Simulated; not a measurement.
# NiI2 (R-3m): local probes and further properties, part 3 of 4

Aim: for NiI2 (R-3m) in the cell below, make these runs: field gradients and densities at the nuclei; the cell as listed in the source, atoms relaxed; band edges over the zone; levels beside the band edges.

DFT PBE+U (U_eff = 6.2 eV on Ni 3d), scalar-relativistic, plane waves, PAW. The steps go on from the part before. The runs add the D3(BJ) dispersion term to the functional named.

**4. Band edges over the zone**

The COD entry's cell or inner coordinates are ideal or old and differ from later refinements, so a difference from it is no clean test against experiment.

The input, input.yaml:

```yaml
crystal:
  lattice:
    - [1.974013119, -1.1396970058, 13.1501281207]
    - [0.0, 2.2793940111, 13.1501281207]
    - [-1.974013119, -1.1396970058, 13.1501281207]
  atoms:
    - { symbol: Ni, position: [0.0, 0.0, 0.0], spin: 1.68 }
    - { symbol: I, position: [0.1270281653, 0.1270281653, 0.1270281653] }
    - { symbol: I, position: [0.3729718809, 0.3729718809, 0.3729718809] }
    - { symbol: Ni, position: [0.5, 0.5, 0.5], spin: -1.68 }
    - { symbol: I, position: [0.6270281191, 0.6270281191, 0.6270281191] }
    - { symbol: I, position: [0.8729718347, 0.8729718347, 0.8729718347] }
basis:
  ecutwfc: 420
  ecutrho_ratio: 4
kpoints:
  mp_grid: { grid: [8, 8, 8] }
  band_path: { path: [VBM, CBM], npoints: 2 }
hamiltonian:
  xc: pbe
  hubbard: { sites: [{ species: Ni, l: d, u_eff: 6.2 }] }
  dispersion: d3bj
scf:
  occupations: { method: gaussian, width: 0.05 }
  lower_state_search: "off"
output:
  forces: true
  stress: true
  eigenvalues: true
  populations: true
  hubbard: { sites: [{ species: Ni, l: d }] }
magnetization:
  spin_polarized: true
checkpoint:
  read: start.run
  write: ck
  compress: false
  write_wavefunctions: false
  write_every: 100000
```

start.run is the folder with the converged state of an earlier run on this cell.

On the command line:

```console
dft run input.yaml --threads 4 --pin off --max-ram 10240MiB --backend cpu --events-out ev --progress --plain --runs-dir out
```

The program printed:

```text
Warning: RAYON_NUM_THREADS=4 ignored (pool sized by the plan → 4); use --threads N
Ni: projections on atomic orbitals take those of the free atom [Ne] 3s2 3p6 3d8 4s2, of charge +0.00 (hamiltonian.pseudopotentials.projection_atoms); the dataset's partial waves leave at most 1.6e-6 of an orbital's norm unspanned inside its sphere
I: projections on atomic orbitals take those of the free atom [Kr] 4d10 5s2 5p5, of charge +0.00 (hamiltonian.pseudopotentials.projection_atoms); the dataset's partial waves leave at most 9.4e-6 of an orbital's norm unspanned inside its sphere
Engine: dft, x86_64-unknown-linux-gnu
Pseudopotentials: kind: paw
Pseudopotential: Ni, paw, valence charge 18, recommended cutoff 420 eV (normal), Ni.paw
Pseudopotential: I, paw, valence charge 17, recommended cutoff 420 eV (normal), I.paw
Functional definition: PBE
  parameter kappa = 0.804
  parameter beta = 0.06672455060314922
  exchange = pbe_x(kappa = kappa, mu = beta*pi^2/3)
  correlation = pbe_c(beta = beta)
scf.n_extra_bands: the run solves 78 bands and not the automatic 65, as the state that it takes up was solved on those
Crystal: 6 atoms, lattice volume = 177.509 Å³
Basis set: ecut = 420 eV, 3505 PW (Γ), exchange–correlation on 180×180×180 points (8 copies of the dense FFT grid, shifted against one another)
Bands: 78, of which v1, the nominal top of the filled ones, is band 52 counted from 1 (51 counted from 0)
Symmetry: 12 space group operations
Space group: R-3m (ITA 166), of the structure as read, at distance tolerance 5.6e-5 Å
Magnetic group: BNS 166.102 (UNI 1332), of the structure as read, at distance tolerance 5.6e-5 Å
k-points: 65 of 512
Non-local potential: Ni, projectors of the file, l = 0: 3, l = 1: 2, l = 2: 3, l = 3: 1
Non-local potential: I, projectors of the file, l = 0: 2, l = 1: 2, l = 2: 2, l = 3: 2
PAW form: soft (Blöchl's): semilocal exchange-correlation on the pseudo side does not see the compensation charge
PAW one-centre angular grid: Ni, 590 points (default); XC on 64 Gauss nodes
PAW one-centre angular grid: I, 590 points (default); XC on 64 Gauss nodes
Initial density: read from a saved state, or passed on in memory by an earlier SCF of this step, an earlier step, the calling program or the single point that the run made first
Stability of the state it starts from, as read at its close in the collinear treatment: not read negative (Ritz values of 1 − χ₀K, real part plus size of imaginary part, from 0.32 to 0.50, by its mixing steps under the symmetry group of the SCF that read it); its run was given moments
Starting moments: Σ|m| = 3.36 μB on 2 of 6 sites; this step starts from the density that it was given
Initial wavefunctions: pseudopotential atomic-orbital guess
Functional: x = pbe(κ = 0.804, μ = 0.2195149727645171), c = pbe(β = 0.06672455060314922)
the translation (0.5, 0.5, 0.5) carries every atom to within crystal.symmetry.tolerance of an atom of its element with the starting moment reversed, but both spin channels are solved: the run starts from a saved state that isn't shown to keep it, or this solve from the single point that its walk made first
iter 1 solved again at ethr=6.11e-7 eV; its pass at ethr=3.10e-3 eV (dr2=6.36e-4 eV) is discarded
SCF iter   1: F=—  HF=-41730.784209 eV  |F-HF|=—  |Δ(HF+E_count)|=         —  Δρ=3.98e-7 (↑3.98e-7 ↓3.74e-7)  dr2=3.11e-10  dr2_m=6.81e-11  M=0.000 μB ∫|m|=4.030 μB  β_m=0.30  ethr=6.11e-7  ⟨swp⟩=7.6  Hψ=77600  notcnv=0  defer=19
eigensolver tolerance schedule: the retry pair's looser diagonalisation over-reported the residual by 2040892.09 of it (diagonalisation noise at an unbounded share of the residual, at the tolerance the schedule requests for it); recorded, not acted on — ethr = c·dr2/N_el stays at c = 1.0e-1
preconditioner: auto → Resta (q_TF=auto, 2.496 Å⁻¹)  ε∞=3.0  [insulator: Δε(μ)=1.442 eV  Ē_g=13.589 eV  σ=0.050 eV  W_gap=1.00  n_scr=52 (ndim 8)  ℏωp=19.3 eV  f_vac=0.100  D(μ)=0.00/eV (n_scr^D=0)  ε∞_Penn≈3.0]
spin=Collinear: Resta preconditioning applied to the charge; magnetization (m = ρ↑ − ρ↓) channel mixes plain (no charge-response kernel on spin).
SCF iter   2: F=—  HF=-41730.784241 eV  |F-HF|=—  |Δ(HF+E_count)|=   3.27e-5  Δρ=2.91e-7 (↑2.91e-7 ↓2.82e-7)  dr2=2.05e-10  dr2_m=2.60e-11  M=0.000 μB ∫|m|=4.030 μB  β_m=0.24  ethr=1.00e-12  ⟨swp⟩=11.7  Hψ=55464  notcnv=0
SCF iter   3: F=-41730.784241 eV  HF=-41730.784241 eV  |F-HF|=5.82e-11  |Δ(HF+E_count)|=  1.46e-11  Δρ=2.07e-7 (↑2.07e-7 ↓1.98e-7)  dr2=1.09e-10  dr2_m=1.68e-11  M=0.000 μB ∫|m|=4.030 μB  ethr=1.00e-12  ⟨swp⟩=1.0  Hψ=21244  notcnv=0
SCF 1 converged in 3 iterations: F = -41730.784241 eV  dr2 = 1.09e-10
NSCF: frozen V_eff on 32 k-points
the translation (0.5, 0.5, 0.5) carries every atom to within crystal.symmetry.tolerance of an atom of its element with the starting moment reversed, but both spin channels are solved: the SCF whose density it solves on was not solved under it
NSCF: frozen V_eff on 32 k-points
the translation (0.5, 0.5, 0.5) carries every atom to within crystal.symmetry.tolerance of an atom of its element with the starting moment reversed, but both spin channels are solved: the SCF whose density it solves on was not solved under it
NSCF: frozen V_eff on 32 k-points
the translation (0.5, 0.5, 0.5) carries every atom to within crystal.symmetry.tolerance of an atom of its element with the starting moment reversed, but both spin channels are solved: the SCF whose density it solves on was not solved under it
NSCF: frozen V_eff on 32 k-points
the translation (0.5, 0.5, 0.5) carries every atom to within crystal.symmetry.tolerance of an atom of its element with the starting moment reversed, but both spin channels are solved: the SCF whose density it solves on was not solved under it
NSCF: frozen V_eff on 32 k-points
the translation (0.5, 0.5, 0.5) carries every atom to within crystal.symmetry.tolerance of an atom of its element with the starting moment reversed, but both spin channels are solved: the SCF whose density it solves on was not solved under it
NSCF: frozen V_eff on 25 k-points
the translation (0.5, 0.5, 0.5) carries every atom to within crystal.symmetry.tolerance of an atom of its element with the starting moment reversed, but both spin channels are solved: the SCF whose density it solves on was not solved under it
NSCF: frozen V_eff on 27 k-points
the translation (0.5, 0.5, 0.5) carries every atom to within crystal.symmetry.tolerance of an atom of its element with the starting moment reversed, but both spin channels are solved: the SCF whose density it solves on was not solved under it
NSCF: frozen V_eff on 21 k-points
the translation (0.5, 0.5, 0.5) carries every atom to within crystal.symmetry.tolerance of an atom of its element with the starting moment reversed, but both spin channels are solved: the SCF whose density it solves on was not solved under it
NSCF: frozen V_eff on 18 k-points
the translation (0.5, 0.5, 0.5) carries every atom to within crystal.symmetry.tolerance of an atom of its element with the starting moment reversed, but both spin channels are solved: the SCF whose density it solves on was not solved under it
NSCF: frozen V_eff on 18 k-points
the translation (0.5, 0.5, 0.5) carries every atom to within crystal.symmetry.tolerance of an atom of its element with the starting moment reversed, but both spin channels are solved: the SCF whose density it solves on was not solved under it
NSCF: frozen V_eff on 16 k-points
the translation (0.5, 0.5, 0.5) carries every atom to within crystal.symmetry.tolerance of an atom of its element with the starting moment reversed, but both spin channels are solved: the SCF whose density it solves on was not solved under it
NSCF: frozen V_eff on 4 k-points
the translation (0.5, 0.5, 0.5) carries every atom to within crystal.symmetry.tolerance of an atom of its element with the starting moment reversed, but both spin channels are solved: the SCF whose density it solves on was not solved under it
NSCF: frozen V_eff on 7 k-points
the translation (0.5, 0.5, 0.5) carries every atom to within crystal.symmetry.tolerance of an atom of its element with the starting moment reversed, but both spin channels are solved: the SCF whose density it solves on was not solved under it
NSCF: frozen V_eff on 3 k-points
the translation (0.5, 0.5, 0.5) carries every atom to within crystal.symmetry.tolerance of an atom of its element with the starting moment reversed, but both spin channels are solved: the SCF whose density it solves on was not solved under it
SCF converged after 3 iterations
Magnetization: 0.0000 μB (52.0000 up, 52.0000 down)
Absolute magnetization: 4.0283 μB (∫|ρ↑−ρ↓|, with the PAW one-centre terms)
Spin contamination: 1.9955 ħ² per cell (⟨S²⟩ above its minimum at these occupations)
Per-site moments (μB) at R_I (Å): [(1.5276060777026792, 1.1402450388829812), (-0.13889137028523804, 1.1402446135669735), (0.1388912206754913, 1.1402450388829812), (-1.5276052649899787, 1.1402446135669735), (0.1388912206754918, 1.1402450388829817), (-0.1388913702852373, 1.1402446135669735)]
Free energy (F): -41730.784241 eV
Harris-Foulkes:  -41730.784241 eV  (|F-HF|=5.82e-11)
Internal energy: -41730.784241 eV  (E = F + TS)
E sigma→0 (E₀):  -41730.784241 eV
Fermi energy:    8.280439 eV
--- Per-component energies (eV) ---
  E_band       = -2405.673343
  E_kinetic    = 1308.063467
  E_local      = -18700.720850  (includes V_loc(G=0)·N_el)
  E_nonlocal   = 920.697037
  E_hartree    = 8782.614302
  E_xc         = -676.240367
  E_vxc        = -725.529955  (∫ρ·V_xc dr)
  E_hubbard    = 2.522933  (on-site DFT+U / exact-exchange correction)
  E_vhub       = -47.494711  (the Hubbard potential's part of the band-sum identity)
  E_paw        = -22530.915221  (= ΣΔE_a)
  E_vpaw       = -2725.918609  (= ΣTr[D̂ρ^β])
  E_aug_tail   = 0.000962  (compensation charges beyond the density's cutoff)
  E_ewald      = -10834.734454
  E_disp       = -2.072049  (pairwise vdW)
  E_smearing   = -0.000000  (= −TS)
  E_closure    = 0.000000  (closes the sum)
  Σ components = -41730.784241   (vs F -41730.784241, Δ=0.00e0)
--- Forces (eV/Å), atoms counted from 1 ---
  atom   1  Ni     0.00000000    -0.00000000     0.00000000
  atom   2  I      0.00000000    -0.00000000     0.00414336
  atom   3  I      0.00000000     0.00000000    -0.00415489
  atom   4  Ni     0.00000000     0.00000000    -0.00000000
  atom   5  I     -0.00000000    -0.00000000     0.00415489
  atom   6  I      0.00000000     0.00000000    -0.00414336
  max |Σ_I F_I| component: 1.73e-18 eV/Å
--- Stress (GPa, compression-positive) ---
        0.003581      -0.000000       0.000000
        0.000000       0.003581       0.000000
       -0.000000       0.000000      -0.041531
  P = ⅓ Tr σ = -0.0115 GPa (-0.115 kbar)
--- Band table (eV; the first three rows and the last of 130) ---
  k-point 0 ↑: bands = ["-97.1395", "-95.2338", "-57.5294", "-57.5036", "-57.5036", "-55.6551", "-55.6494", "-55.6494", "-36.7486", "-36.7486", "-36.7483", "-36.7483", "-36.7294", "-36.7294", "-36.7280", "-36.7280", "-36.7233", "-36.7228", "-36.7170", "-36.7170", "-36.7170", "-36.7170", "-36.7007", "-36.7007", "-36.6995", "-36.6995", "-36.6940", "-36.6935", "-5.4891", "-5.2533", "-4.7141", "-4.3980", "0.7648", "0.7648", "1.6263", "1.9255", "1.9255", "2.3147", "2.7636", "2.7636", "3.6147", "4.5660", "5.5898", "6.2859", "6.2859", "7.2018", "7.2018", "7.4139", "7.4139", "7.4168", "7.5261", "7.5261", "9.5007", "9.5007", "11.4702", "12.3376", "12.6152", "12.6626", "14.1141", "14.1141", "14.3672", "14.3672", "16.0695", "16.2281", "16.3259", "16.5339", "16.5339", "16.8741", "16.8741", "17.1155", "18.1653", "18.2654", "18.5776", "18.7649", "18.7649", "18.8567", "18.8567", "19.6897"]
  k-point 1 ↑: bands = ["-97.1395", "-95.2338", "-57.5294", "-57.5036", "-57.5036", "-55.6551", "-55.6494", "-55.6494", "-36.7485", "-36.7483", "-36.7483", "-36.7481", "-36.7294", "-36.7294", "-36.7281", "-36.7280", "-36.7231", "-36.7226", "-36.7170", "-36.7169", "-36.7167", "-36.7167", "-36.7008", "-36.7007", "-36.6997", "-36.6995", "-36.6938", "-36.6934", "-5.3757", "-5.1455", "-4.6566", "-4.3450", "0.7736", "0.7957", "1.6811", "1.8987", "1.9399", "2.3896", "2.7226", "2.7873", "3.6614", "4.4535", "5.4831", "6.1268", "6.2066", "6.4322", "6.6858", "6.8939", "6.9748", "7.2108", "7.4040", "7.5407", "9.2295", "9.4724", "12.0924", "12.6792", "12.9310", "13.3630", "13.7573", "14.4404", "14.5252", "14.6890", "15.3493", "15.8105", "15.9631", "16.0682", "16.5135", "16.7705", "17.2536", "17.5474", "18.0252", "18.0749", "18.2011", "18.8694", "18.9395", "19.5032", "19.5876", "19.9700"]
  k-point 2 ↑: bands = ["-97.1395", "-95.2338", "-57.5293", "-57.5037", "-57.5036", "-55.6551", "-55.6495", "-55.6494", "-36.7484", "-36.7483", "-36.7476", "-36.7474", "-36.7294", "-36.7294", "-36.7285", "-36.7281", "-36.7226", "-36.7223", "-36.7170", "-36.7168", "-36.7161", "-36.7160", "-36.7009", "-36.7008", "-36.7000", "-36.6995", "-36.6934", "-36.6931", "-5.0710", "-4.8562", "-4.5198", "-4.2137", "0.7916", "0.9001", "1.7706", "1.8442", "1.9829", "2.5224", "2.6341", "2.8466", "3.7490", "4.0402", "4.8859", "5.0207", "5.5587", "6.0342", "6.0649", "6.3506", "6.3616", "6.7752", "7.1782", "7.4301", "9.1443", "9.4249", "11.6216", "11.8740", "13.2280", "13.8104", "13.9806", "14.7008", "15.0430", "15.1509", "15.2865", "15.6493", "16.0579", "16.2675", "16.7313", "17.1602", "17.3400", "17.8011", "17.9530", "18.6610", "18.6694", "18.8095", "19.2843", "20.0518", "20.9614", "20.9642"]
  k-point 64 ↓: bands = ["-97.1395", "-95.2338", "-57.5293", "-57.5036", "-57.5036", "-55.6551", "-55.6494", "-55.6494", "-36.7486", "-36.7486", "-36.7483", "-36.7483", "-36.7294", "-36.7294", "-36.7280", "-36.7280", "-36.7233", "-36.7228", "-36.7170", "-36.7170", "-36.7170", "-36.7170", "-36.7007", "-36.7007", "-36.6995", "-36.6995", "-36.6940", "-36.6935", "-5.4537", "-5.3195", "-4.6139", "-4.4689", "0.7648", "0.7648", "1.6402", "1.9255", "1.9255", "2.3214", "2.7636", "2.7636", "3.7822", "4.0811", "6.2852", "6.2852", "6.5408", "6.6567", "7.2318", "7.2318", "7.3564", "7.3564", "7.5543", "7.5543", "9.5008", "9.5008", "12.0415", "12.2445", "12.4164", "12.5025", "14.1668", "14.1668", "14.3001", "14.3001", "15.7915", "15.8482", "16.6505", "16.6505", "16.7972", "16.7972", "16.8691", "17.0752", "18.3978", "18.4902", "18.6325", "18.6325", "18.7640", "18.7640", "19.3489", "19.3852"]
Occupation matrices written to <dir>
--- Löwdin populations: 6 sites ---
  site symbol       q [e]    m [muB]
     0     Ni     17.1602     1.4825
     1      I     17.3094    -0.2500
     2      I     17.3094     0.2500
     3     Ni     17.1602    -1.4825
     4      I     17.3094     0.2500
     5      I     17.3094    -0.2500
  spilling = 0.004250 (of n_electrons = 104.000000)
--- Occupation matrices: 2 shells (run DFT+U table (all-electron-ortho-atomic); ε = 7.72e-4) ---
  Ni0 d_3D: site group D3d (-3m)
  Ni0 d_3D up     Tr n = 4.9867  λ = 0.997 0.997 0.997 0.998 0.998  [5× z2 0.20 (T2g 0.60) Eg(0.80)]
  Ni0 d_3D dn     Tr n = 3.4876  λ = 0.252 0.252 0.994 0.994 0.995  [2× xz 0.34 (Eg 1.00) Eg(1.00) | 3× z2 0.33 (T2g 1.00) Eg(0.67)]
  Ni3 d_3D: site group D3d (-3m)
  Ni3 d_3D up     Tr n = 3.4876  λ = 0.252 0.252 0.994 0.994 0.995  [2× xz 0.34 (Eg 1.00) Eg(1.00) | 3× z2 0.33 (T2g 1.00) Eg(0.67)]
  Ni3 d_3D dn     Tr n = 4.9867  λ = 0.997 0.997 0.997 0.998 0.998  [5× z2 0.20 (T2g 0.60) Eg(0.80)]
  Tr n, λ and their labels are of the run-group-symmetrised matrices; stabiliser: 24 of 48 elements of G0×{1,Θ} (closed), max defect 7.0e-7 at τ = 1.6e-4
```

It took 63 s on 4 threads of AMD EPYC 7B13 (Zen 3), shared host; peak memory 2.4 GiB.

This gives: volume 29.585 Å³/atom, pressure -0.01 GPa, mesh gap 1.44 eV, moments in the atoms' spheres Ni 1.53, -1.53; I -0.14, 0.14 μB.

[end of part 3 of 4]
